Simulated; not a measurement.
# H4NOSb: inputs that go wrong

Aim: try 4 inputs for H4NOSb as typed, read how each ends, and find what has to change.

Method: the settings change from run to run; program: unnamed code, Gaussian basis.

1 further run of the same task is left out (for a known fault of the program).

**1. The molecule**

The structure was relaxed beforehand with PBE0-D4 in a triple-zeta def2 set. Sb takes a core potential in def2 sets; no spin-orbit term is included.

SMILES `[NH2][SbH][OH]`, 7 atoms, charge 0, spin multiplicity 1.

Atoms are counted from 1 here; the program's logs count them from 0.

Bond lengths: N1–Sb2 2.009 Å, N1–H4 1.008 Å, N1–H5 1.008 Å, Sb2–O3 1.970 Å, Sb2–H6 1.715 Å, O3–H7 0.961 Å. Angles: Sb2–N1–H4 116.3°, Sb2–N1–H5 119.1°, H4–N1–H5 111.0°, N1–Sb2–O3 97.6°, N1–Sb2–H6 96.2°, O3–Sb2–H6 88.6°, Sb2–O3–H7 111.0°.

**2. Attempt 1**

in.yaml

```yaml
crystal:
  periodic: [false, false, false]
  atoms:
    - {symbol: N, position_ang: [-0.985400, 0.061697, -0.752009]}
    - {symbol: Sb, position_ang: [-0.080550, 0.009663, 1.040859]}
    - {symbol: O, position_ang: [1.650704, -0.710244, 0.437431]}
    - {symbol: H, position_ang: [-1.967227, -0.168031, -0.764682]}
    - {symbol: H, position_ang: [-0.784785, 0.824474, -1.380441]}
    - {symbol: H, position_ang: [0.591496, 1.584966, 0.954401]}
    - {symbol: H, position_ang: [1.637063, -1.670525, 0.418838]}
basis:
  gaussian: {orbitals: def2-TZVPP, fitting: {mean_field: cc-pVTZ-jkfit}}
total_charge: 1
magnetization: {spin_polarized: true, initial_magnetization: 1}
hamiltonian: {xc: {name: PBE}}
accuracy: high
```

Run with:

```bash
dft run in.yaml --threads 2 --pin off --events-out ev --progress --plain --max-ram 4352MiB
```

Output:

```text
Functional definition: PBE
  name "PBE"
  cite "Perdew, Burke & Ernzerhof, Phys. Rev. Lett. 77, 3865 (1996) doi:10.1103/PhysRevLett.77.3865"
  parent pbe
  parameter kappa = 0.804
  parameter beta = 0.06672455060314922
  exchange = pbe_x(kappa = kappa, mu = beta*pi^2/3)
  correlation = pbe_c(beta = beta)
Error: <dir> the basis set cc-pVTZ-JKFIT has no functions for Sb
```

Run time: 0.1 s. Hardware: 2 threads of Arm Neoverse V1, shared host.

What is wrong: Refused before any calculation. The fitting set named has no entry for an element of this molecule. Cure: leave the fitting key out, or name a set that covers all elements and suits the basis. The input also asks for charge 1 and multiplicity 2, not those of the species named; set them back first.

**3. Attempt 2**

in.yaml

```yaml
crystal:
  periodic: [false, false, false]
  atoms:
    - {symbol: N, position_ang: [-0.985400, 0.061697, -0.752009]}
    - {symbol: Sb, position_ang: [-0.080550, 0.009663, 1.040859]}
    - {symbol: O, position_ang: [1.650704, -0.710244, 0.437431]}
    - {symbol: H, position_ang: [-1.967227, -0.168031, -0.764682]}
    - {symbol: H, position_ang: [-0.784785, 0.824474, -1.380441]}
    - {symbol: H, position_ang: [0.591496, 1.584966, 0.954401]}
    - {symbol: H, position_ang: [1.637063, -1.670525, 0.418838]}
basis:
  gaussian: {orbitals: ANO-RCC-VTZP, point_charges: [{charge: -1.00, position_ang: [4.313, 0.363, -0.811]}]}
hamiltonian: {xc: {name: PBE1PBE}}
output: {forces: true}
```

Launched as before.

Output:

```text
Error: YAML parse error: error: line 13 column 19: hamiltonian.xc: no functional is named "PBE1PBE"; the names, which are not case-sensitive, are SVWN5, SPW92, PBE, PBE0, PBEsol, revPBE, revPBE0, RPBE, rPW86-PBE, HSE06, wPBEh, LC-wPBE, HISS, HF, BLYP, B3LYP, B3LYP5, BHLYP, CAM-B3LYP, r2SCAN, r2SCANh, r2SCAN0, r2SCAN50, B97, wB97, wB97X, wB97X-V, B97M-V, wB97M-V, B2PLYP, B2GP-PLYP, PBE0-DH, PBE-QIDH
  --> <input>:13:19
   |
11 | basis:
12 |   gaussian: {orbitals: ANO-RCC-VTZP, point_charges: [{charge: -1.00, position_ang: …
13 | hamiltonian: {xc: {name: PBE1PBE}}
   |                   ^ hamiltonian.xc: no functional is named "PBE1PBE"; the names, which are not case-sensitive, are SVWN5, SPW92, PBE, PBE0, PBEsol, revPBE, revPBE0, RPBE, rPW86-PBE, HSE06, wPBEh, LC-wPBE, HISS, HF, BLYP, B3LYP, B3LYP5, BHLYP, CAM-B3LYP, r2SCAN, r2SCANh, r2SCAN0, r2SCAN50, B97, wB97, wB97X, wB97X-V, B97M-V, wB97M-V, B2PLYP, B2GP-PLYP, PBE0-DH, PBE-QIDH
14 | output: {forces: true}
   |
```

It took 0.05 s on 2 threads of Arm Neoverse V1, shared host.

What is wrong: The program refused the input. The method's name isn't one that the program takes here. To mend it, name a functional that the program knows, and remove the point charge.

**4. Attempt 3**

in.yaml

```yaml
crystal:
  periodic: [false, false, false]
  atoms:
    - {symbol: N, position_ang: [-0.985400, 0.061697, -0.752009]}
    - {symbol: Sb, position_ang: [-0.080550, 0.009663, 1.040859]}
    - {symbol: O, position_ang: [1.650704, -0.710244, 0.437431]}
    - {symbol: H, position_ang: [-1.967227, -0.168031, -0.764682]}
    - {symbol: H, position_ang: [-0.784785, 0.824474, -1.380441]}
    - {symbol: H, position_ang: [0.591496, 1.584966, 0.954401]}
    - {symbol: H, position_ang: [1.637063, -1.670525, 0.418838]}
basis:
  gaussian: {orbitals: x2c-TZVPPall, point_charges: [{charge: 2.00, position_ang: [4.881, 0.847, -0.223]}]}
hamiltonian: {xc: {name: HF}}
correlation: {method: mp2, frozen_orbitals: {N: 9}}
```

Launched as before.

Output:

```text
Functional definition: HF
  name "HF"
  cite "Fock, Z. Phys. 61, 126 (1930) doi:10.1007/BF01340294"
  parent pbe
  exchange = exact_x
  correlation = 0
Error: "frozen_orbitals" has no count for Sb
```

Run time: 0.1 s. Hardware: 2 threads of Arm Neoverse V1, shared host.

What is wrong: Refused before any calculation. Frozen orbitals are typed for one element alone, and the program wants a count for each. To mend it, leave frozen_orbitals out, or give every element a count that its core really has, and remove the point charge.

**5. Attempt 4**

in.yaml

```yaml
crystal:
  periodic: [false, false, false]
  atoms:
    - {symbol: N, position_ang: [-0.985400, 0.061697, -0.752009]}
    - {symbol: Sb, position_ang: [-0.080550, 0.009663, 1.040859]}
    - {symbol: Xx, position_ang: [1.650704, -0.710244, 0.437431]}
    - {symbol: H, position_ang: [-1.967227, -0.168031, -0.764682]}
    - {symbol: H, position_ang: [-0.784785, 0.824474, -1.380441]}
    - {symbol: H, position_ang: [0.591496, 1.584966, 0.954401]}
    - {symbol: H, position_ang: [1.637063, -1.670525, 0.418838]}
basis:
  gaussian: {orbitals: x2c-TZVPPall}
hamiltonian: {xc: {name: B97M-V}}
accuracy: high
scf: {lower_state_search: off}
```

The command is unchanged.

Output:

```text
Error: YAML parse error: error: line 6 column 16: `Xx` is not an element symbol (H … Og, case-exact)
 --> <input>:6:16
  |
4 |     - {symbol: N, position_ang: [-0.985400, 0.061697, -0.752009]}
5 |     - {symbol: Sb, position_ang: [-0.080550, 0.009663, 1.040859]}
6 |     - {symbol: Xx, position_ang: [1.650704, -0.710244, 0.437431]}
  |                ^ `Xx` is not an element symbol (H … Og, case-exact)
7 |     - {symbol: H, position_ang: [-1.967227, -0.168031, -0.764682]}
8 |     - {symbol: H, position_ang: [-0.784785, 0.824474, -1.380441]}
  |
```

It took 0.05 s on 2 threads of Arm Neoverse V1, shared host.

Diagnosis: The program refused the input. An element symbol is wrong. Cure: correct the symbol.

**6. Summary**

```
attempt                 level    ended                                                                                    cause    time
      1        PBE/def2-TZVPP  refused                       the fitting set named has no entry for an element of this molecule   0.1 s
      2  PBE1PBE/ANO-RCC-VTZP  refused                                  the method's name isn't one that the program takes here  0.05 s
      3      MP2/x2c-TZVPPall  refused  frozen orbitals are typed for one element alone, and the program wants a count for each   0.1 s
      4   B97M-V/x2c-TZVPPall  refused                                                               an element symbol is wrong  0.05 s
```

In words: 4 refused. A refusal costs next to no computing time.
